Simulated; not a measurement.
**ZrH3 (Pm-3m): surface slab**

A script is to give a surface slab; the system is ZrH3 (Pm-3m).

Computed with an electronic-structure code through its Python package. Level of theory: DFT LDA, plane waves, PAW.

### Step 1. The system

It takes space group Pm-3m (No. 221, cubic). Conventional cell: a = 3.126 Å, b = 3.126 Å, c = 3.126 Å, α = 90.00°, β = 90.00°, γ = 90.00°. Around Zr (site symmetry m-3m) lie 12 H at 2.21 Å. H (site symmetry 4/mmm) has 4 Zr at 2.21 Å and 8 H at 2.21 Å as nearest neighbours.

Input file zrh3.cif:

```cif
data_ZrH3
_cell_length_a 3.126038
_cell_length_b 3.126038
_cell_length_c 3.126038
_cell_angle_alpha 90.00000
_cell_angle_beta 90.00000
_cell_angle_gamma 90.00000
_symmetry_space_group_name_H-M 'P 1'
_symmetry_Int_Tables_number 1
loop_
_symmetry_equiv_pos_as_xyz
'x, y, z'
loop_
_atom_site_label
_atom_site_type_symbol
_atom_site_fract_x
_atom_site_fract_y
_atom_site_fract_z
Zr1 Zr    0.000000    0.000000    0.000000
H2 H    0.000000    0.500000    0.500000
H3 H    0.500000    0.000000    0.500000
H4 H    0.500000    0.500000    0.000000
```

### Step 2. Script

run_slab.py reads:

```python
"""Slab calculation for ZrH3."""

import dft as az
from ase.build import surface
from ase.io import read
import numpy as np


def main() -> None:
    atoms = read("zrh3.cif")
    # Miller indices count the vectors of the cell as typed
    slab = surface(atoms, (1, 1, 1), 6, vacuum=6.0)
    slab.pbc = True

    print(slab.get_chemical_formula(), "area {:.3f} A^2, cell height {:.2f} A".format(np.linalg.norm(np.cross(slab.cell[0], slab.cell[1])), slab.cell[2, 2]))


    def prepared(structure):
        return (
            az.Crystal.from_ase(structure).calculation()
            .basis(470, density_ratio=6)
            .functional("LDA")
            .occupations(az.OccupationsMethod.FERMI_DIRAC)
            .scf(tolerance=1e-06, max_iterations=100, lower_state_search="light")
        )


    calc = (
        prepared(slab)
        .kpoints(5, 5, 1)
        .electric_field(axis=3, dipole_correction=True)
        .potential()
        .forces()
    )
    res = calc.run(threads=1)
    rep = res.report

    print(f"slab free energy {rep['free_energy_ev']:.4f} eV, Fermi level {rep['fermi_energy_ev']:.3f} eV")
    for key, value in rep["work_function"].items():
        if isinstance(value, float):
            print(f"{key:34s} {value:12.5f}")

    # two faces, so half the excess energy for each
    bulk = prepared(atoms).kpoints(7, 7, 7).run(threads=1).report
    excess = rep["free_energy_ev"] - bulk["free_energy_ev"] * len(slab) / len(atoms)
    area = np.linalg.norm(np.cross(slab.cell[0], slab.cell[1]))
    print(f"mean surface energy {excess / (2 * area) * 16.02177:.3f} J/m^2 ({1000 * excess / (2 * area):.1f} meV/A^2)")

    v = res.potential()
    profile = (v.v_es_ev + (0 if v.v_field_ev is None else v.v_field_ev)).mean(axis=(0, 1))
    height = res.lattice.cell_ang[2][2]
    print("z (A)   planar potential less the Fermi level (eV)")
    for i in range(0, len(profile), max(len(profile) // 24, 1)):
        print(f"{i * height / len(profile):6.2f} {profile[i] - rep['fermi_energy_ev']:9.3f}")


if __name__ == "__main__":
    main()
```

### Step 3. The calls as engine input

The engine receives this input (first run):

```yaml
crystal:
  lattice:
    - [4.420885336093665, 0.0, 0.0]
    - [2.2104426680468325, 3.82859900827522, 0.0]
    - [0.0, 0.0, 21.024094403985]
  atoms:
    - { symbol: Zr, position: [0.0, 0.0, 0.2853868463824408] }
    - { symbol: H, position: [0.0, 0.5, 0.2853868463824408] }
    - { symbol: H, position: [0.49999999999999983, 0.9999999999999999, 0.2853868463824408] }
    - { symbol: H, position: [0.49999999999999994, 0.49999999999999994, 0.2853868463824408] }
    - { symbol: Zr, position: [0.6666666666666665, 0.6666666666666665, 0.3712321078294645] }
    - { symbol: H, position: [0.6666666666666666, 0.16666666666666663, 0.3712321078294645] }
    - { symbol: H, position: [0.16666666666666657, 0.6666666666666665, 0.3712321078294645] }
    - { symbol: H, position: [0.1666666666666665, 0.1666666666666665, 0.3712321078294645] }
    - { symbol: Zr, position: [0.33333333333333326, 0.33333333333333315, 0.4570773692764881] }
    - { symbol: H, position: [0.3333333333333332, 0.8333333333333331, 0.4570773692764881] }
    - { symbol: H, position: [0.833333333333333, 0.33333333333333304, 0.4570773692764881] }
    - { symbol: H, position: [0.833333333333333, 0.8333333333333331, 0.4570773692764881] }
    - { symbol: Zr, position: [3.108012745380353e-17, 0.9999999999999996, 0.5429226307235118] }
    - { symbol: H, position: [2.3310095590352648e-17, 0.49999999999999967, 0.5429226307235118] }
    - { symbol: H, position: [0.49999999999999994, 0.9999999999999993, 0.5429226307235118] }
    - { symbol: H, position: [0.5, 0.49999999999999956, 0.5429226307235118] }
    - { symbol: Zr, position: [0.6666666666666665, 0.6666666666666663, 0.6287678921705355] }
    - { symbol: H, position: [0.666666666666666, 0.1666666666666664, 0.6287678921705355] }
    - { symbol: H, position: [0.16666666666666607, 0.6666666666666663, 0.6287678921705355] }
    - { symbol: H, position: [0.1666666666666661, 0.1666666666666664, 0.6287678921705355] }
    - { symbol: Zr, position: [0.33333333333333254, 0.33333333333333304, 0.7146131536175592] }
    - { symbol: H, position: [0.33333333333333254, 0.833333333333333, 0.7146131536175592] }
    - { symbol: H, position: [0.833333333333333, 0.33333333333333304, 0.7146131536175591] }
    - { symbol: H, position: [0.833333333333333, 0.8333333333333328, 0.7146131536175592] }
basis:
  ecutwfc: 470.0
  ecutrho_ratio: 6
kpoints:
  mp_grid:
    grid: [5, 5, 1]
hamiltonian:
  xc: lda
efield:
  axis: 3
  dipole_correction: true
scf:
  max_iter: 100
  convergence:
    dr2_threshold: 1.0e-06
  lower_state_search: light
  occupations:
    method: fermi_dirac
output:
  write_potential: true
  forces: true
```

### Step 4. Running it

Command:

```bash
python run_slab.py
```

What it wrote:

```text
H18Zr6 area 16.926 A^2, cell height 21.02 A
DeckWarning: scf.convergence.dr2_threshold = 1e-6 eV is looser than this run's default, which is 1e-7 eV or tighter. The error in the forces grows as the threshold's square root, so leave the key out unless less accurate forces are enough
RunWarning: efield: at this solve's end the planar-averaged density reaches 2.16e-4 e/Å³ inside the ramp window [0.9024, 0.0976] (bound 1e-5 e/Å³); the window's nearer edge stands 3.95 Å from this solve's nearest atom along the axis. Its work functions, free energy, forces, stress, dipole, levels and responses can be [...]
slab free energy -24751.3405 eV, Fermi level 4.473 eV
ramp_position                           0.95000
ramp_width                              0.10000
amplitude_v_ang                         0.00000
dipole_field_v_ang                      0.00002
dipole_moment_e_ang                     0.00004
phi_plus_ev                             3.28686
phi_minus_ev                            3.28885
vacuum_level_plus_ev                    7.75981
vacuum_level_minus_ev                   7.76179
flatness_plus_ev_ang                    0.03231
flatness_minus_ev_ang                   0.02653
ramp_density_extremum_e_ang3            0.00022
ramp_density_minimum_e_ang3             0.00001
ramp_density_bound_e_ang3               0.00001
ramp_density_effective_e_ang3           0.00022
plane_spacing_ang                       0.10950
mean surface energy 1.879 J/m^2 (117.3 meV/A^2)
z (A)   planar potential less the Fermi level (eV)
  0.00     3.292
  0.88     3.291
  1.75     3.285
  2.63     3.254
  3.50     3.107
  4.38     2.405
  5.26    -1.947
  6.13   -11.991
  7.01    -3.130
  7.88   -12.761
  8.76    -3.185
  9.64   -13.120
 10.51    -3.120
 11.39   -13.120
 12.26    -3.185
 13.14   -12.761
 14.02    -3.130
 14.89   -11.991
 15.77    -1.947
 16.64     2.405
 17.52     3.107
 18.40     3.254
 19.27     3.285
 20.15     3.291
```

(Warnings from the package without file and line, shortened.)

Run time: 19 s. Hardware: 1 thread of Arm Neoverse V2, shared host; peak memory 0.73 GiB.

### Step 5. Inputs of later runs

The engine's inputs for the other runs:

Run 2, against run 1:

```diff
@@ -3,3 +3,3 @@
-    - [4.420885336093665, 0.0, 0.0]
-    - [2.2104426680468325, 3.82859900827522, 0.0]
-    - [0.0, 0.0, 21.024094403985]
+    - [3.126038, 0.0, 0.0]
+    - [0.0, 3.126038, 0.0]
+    - [0.0, 0.0, 3.126038]
@@ -7,24 +7,4 @@
-    - { symbol: Zr, position: [0.0, 0.0, 0.2853868463824408] }
-    - { symbol: H, position: [0.0, 0.5, 0.2853868463824408] }
-    - { symbol: H, position: [0.49999999999999983, 0.9999999999999999, 0.2853868463824408] }
-    - { symbol: H, position: [0.49999999999999994, 0.49999999999999994, 0.2853868463824408] }
-    - { symbol: Zr, position: [0.6666666666666665, 0.6666666666666665, 0.3712321078294645] }
-    - { symbol: H, position: [0.6666666666666666, 0.16666666666666663, 0.3712321078294645] }
-    - { symbol: H, position: [0.16666666666666657, 0.6666666666666665, 0.3712321078294645] }
-    - { symbol: H, position: [0.1666666666666665, 0.1666666666666665, 0.3712321078294645] }
-    - { symbol: Zr, position: [0.33333333333333326, 0.33333333333333315, 0.4570773692764881] }
-    - { symbol: H, position: [0.3333333333333332, 0.8333333333333331, 0.4570773692764881] }
-    - { symbol: H, position: [0.833333333333333, 0.33333333333333304, 0.4570773692764881] }
-    - { symbol: H, position: [0.833333333333333, 0.8333333333333331, 0.4570773692764881] }
-    - { symbol: Zr, position: [3.108012745380353e-17, 0.9999999999999996, 0.5429226307235118] }
-    - { symbol: H, position: [2.3310095590352648e-17, 0.49999999999999967, 0.5429226307235118] }
-    - { symbol: H, position: [0.49999999999999994, 0.9999999999999993, 0.5429226307235118] }
-    - { symbol: H, position: [0.5, 0.49999999999999956, 0.5429226307235118] }
-    - { symbol: Zr, position: [0.6666666666666665, 0.6666666666666663, 0.6287678921705355] }
-    - { symbol: H, position: [0.666666666666666, 0.1666666666666664, 0.6287678921705355] }
-    - { symbol: H, position: [0.16666666666666607, 0.6666666666666663, 0.6287678921705355] }
-    - { symbol: H, position: [0.1666666666666661, 0.1666666666666664, 0.6287678921705355] }
-    - { symbol: Zr, position: [0.33333333333333254, 0.33333333333333304, 0.7146131536175592] }
-    - { symbol: H, position: [0.33333333333333254, 0.833333333333333, 0.7146131536175592] }
-    - { symbol: H, position: [0.833333333333333, 0.33333333333333304, 0.7146131536175591] }
-    - { symbol: H, position: [0.833333333333333, 0.8333333333333328, 0.7146131536175592] }
+    - { symbol: Zr, position: [0.0, 0.0, 0.0] }
+    - { symbol: H, position: [0.0, 0.5, 0.5] }
+    - { symbol: H, position: [0.5, 0.0, 0.5] }
+    - { symbol: H, position: [0.5, 0.5, 0.0] }
@@ -36 +16 @@
-    grid: [5, 5, 1]
+    grid: [7, 7, 7]
@@ -39,3 +18,0 @@
-efield:
-  axis: 3
-  dipole_correction: true
@@ -49,3 +25,0 @@
-output:
-  write_potential: true
-  forces: true
```

### Step 6. What each run gave

From the records of these 2 runs:

| run | system | space group | k mesh | efield.axis | efield.dipole_correction | energy from run 2 (meV/atom) | SCF cycles | CPU time (s) |
| --- | --- | --- | --- | --- | --- | --- | --- | --- |
| 1 | ZrH3 (24 atoms) | P-3m1 | [5, 5, 1] | 3 | yes | 165.45 | 8 | 18 |
| 2 | ZrH3 (4 atoms) | Pm-3m | [7, 7, 7] | not set | not set | 0.00 | 6 | 0.39 |

Energies are free energies F = E - TS of the smeared occupations. 

### Step 7. Potential across the slab (run 1)

| z (Å) | potential (eV) |
| --- | --- |
| 0.0 | 7.77 |
| 0.4 | 7.77 |
| 1.0 | 7.77 |
| 1.4 | 7.76 |
| 2.0 | 7.76 |
| 2.4 | 7.74 |
| 3.0 | 7.70 |
| 3.4 | 7.62 |
| 3.9 | 7.36 |
| 4.4 | 6.88 |
| 4.8 | 5.74 |
| 5.4 | 1.07 |
| 5.8 | -6.49 |
| 6.4 | -3.88 |
| 6.8 | 1.32 |
| 7.3 | -2.06 |
| 7.8 | -8.56 |
| 8.3 | -1.58 |
| 8.8 | 1.28 |
| 9.2 | -3.10 |
| 9.7 | -7.76 |
| 10.2 | -0.90 |
| 10.7 | 0.29 |
| 11.2 | -6.09 |
| 11.7 | -5.06 |
| 12.2 | 0.75 |
| 12.6 | -0.28 |
| 13.1 | -8.29 |
| 13.6 | -3.85 |
| 14.1 | 1.61 |
| 14.6 | -2.09 |
| 15.1 | -7.93 |
| 15.5 | -0.57 |
| 16.1 | 5.23 |
| 16.5 | 6.68 |
| 17.0 | 7.28 |
| 17.5 | 7.58 |
| 18.0 | 7.68 |
| 18.5 | 7.74 |
| 18.9 | 7.75 |
| 19.5 | 7.76 |
| 19.9 | 7.77 |
| 20.5 | 7.77 |
| 20.9 | 7.77 |

The table samples the curve, which swings with the atomic planes.

Vacuum levels 7.760 and 7.762 eV, Fermi level 4.473 eV.

The program marks these levels as in doubt: the vacuum is too thin for a flat potential.

### Step 8. Summary of results

| quantity | value |
| --- | --- |
| mean surface energy | 1.879 J/m² |
| runs compared | 2 |

What this shows: Miller indices refer to the cell that the script starts from. The surface energy is the mean of both faces of a thin slab, not converged with thickness, and the slab isn't relaxed, which would lower it. Both runs converged (6 to 8 cycles). The density doesn't vanish in the vacuum (a short gap or a low cutoff), which blurs the vacuum level. For a metal this k-point mesh is coarse: on a finer one energies can move by several to tens of meV an atom and pressures by half a GPa or more, differences at one mesh by less. Only differences from the Fermi energy are physical; the zero of the scale is a convention. This cell is a computed structure, which may not be the phase found in nature. The slab is thin and cut from the structure as given; a cut can leave two unlike or polar faces, and the surface energy is then their mean. Miller indices refer to the vectors of the cell as typed, and the lattice isn't relaxed for this functional, so relaxation and surface energy can hold strain.
